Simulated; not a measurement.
**Na3HfO: one candidate of a structure search**

Where does this trial cell of Na3HfO go when cell and atoms are let free?

Program: an electronic-structure code. Level of theory: DFT PBE, scalar-relativistic, plane waves, PAW. These are calculated values, not measurements.

## (1) The system as given

It takes space group Pm-3m (No. 221, cubic). The conventional cell has a = 4.546 Å, b = 4.546 Å, c = 4.546 Å, α = 90.00°, β = 90.00°, γ = 90.00°. Na (site symmetry 4/mmm) is surrounded by 2 O at 2.27 Å. Hf (site symmetry m-3m) has 12 Na at 3.21 Å in its first shell of neighbours. Around O (site symmetry m-3m) lie 6 Na at 2.27 Å.

Structure file:

```cif
data_structure
_symmetry_space_group_name_H-M 'Pm-3m'
_symmetry_Int_Tables_number 221
_cell_length_a 4.5464
_cell_length_b 4.5464
_cell_length_c 4.5464
_cell_angle_alpha 90.000
_cell_angle_beta 90.000
_cell_angle_gamma 90.000
_cell_volume 93.98
loop_
_atom_site_label
_atom_site_type_symbol
_atom_site_symmetry_multiplicity
_atom_site_Wyckoff_symbol
_atom_site_fract_x
_atom_site_fract_y
_atom_site_fract_z
_atom_site_occupancy
Na1 Na 3 c 0.50000 0.00000 0.50000 1
Hf1 Hf 1 a 0.00000 0.00000 0.00000 1
O1 O 1 b 0.50000 0.50000 0.50000 1
```

Recipe of the guess: species swapped into a database cell of La3TlC (Pm-3m, No. 221), with Na on the La sites, Hf on the Tl sites and O on the C sites. Its size is a rough estimate.

## (2) Probe: one point on a coarse mesh

input.yaml

```yaml
crystal:
  lattice:
    - [4.54644499, 0.0, 0.0]
    - [0.0, 4.54644499, 0.0]
    - [0.0, 0.0, 4.54644499]
  atoms:
    - { symbol: Na, position: [0.5, 0.0, 0.5] }
    - { symbol: Na, position: [0.0, 0.5, 0.5] }
    - { symbol: Na, position: [0.5, 0.5, 0.0] }
    - { symbol: Hf, position: [0.0, 0.0, 0.0] }
    - { symbol: O, position: [0.5, 0.5, 0.5] }
basis:
  ecutwfc: 420
kpoints:
  mp_grid: { grid: [4, 4, 4] }
hamiltonian:
  xc: pbe
scf:
  occupations: { method: gaussian, width: 0.1 }
  lower_state_search: "off"
output:
  forces: true
  stress: true
  eigenvalues: true
```

The run is started by

```sh
dft run input.yaml --threads 1 --pin off --max-ram 2560MiB --backend cpu --events-out ev --progress --plain --runs-dir out
```

Output, cut to the lines that bear on the results:

```text
[...]
SCF converged after 7 iterations
Free energy (F): -20744.005173 eV
[...]
E sigma→0 (E₀):  -20743.983838 eV
Entropy (-TS):   -0.042671 eV (-8.534 meV/atom)
Fermi energy:    7.841926 eV
[...]
--- Forces (eV/Å), atoms counted from 1 ---
  atom   1  Na     0.00000000    -0.00000000    -0.00000000
  atom   2  Na     0.00000000     0.00000000    -0.00000000
  atom   3  Na     0.00000000     0.00000000     0.00000000
  atom   4  Hf    -0.00000000     0.00000000    -0.00000000
  atom   5  O      0.00000000    -0.00000000     0.00000000
[...]
--- Stress (GPa, compression-positive) ---
        5.375053       0.000000       0.000000
        0.000000       5.375053       0.000000
        0.000000       0.000000       5.375053
  P = ⅓ Tr σ = 5.3751 GPa (53.751 kbar)
--- Band table (eV; the first three rows and the last of 10) ---
[...]
```

Run time: 2.1 s. Hardware: 1 thread of Arm Neoverse V1, shared host; peak memory 0.33 GiB.

Read-out: pressure 5.4 GPa, largest force 0.00 eV/Å, gap on this mesh none (metal). A cheap, loose relaxation comes first.

(Part 1 of 3 ends here.)
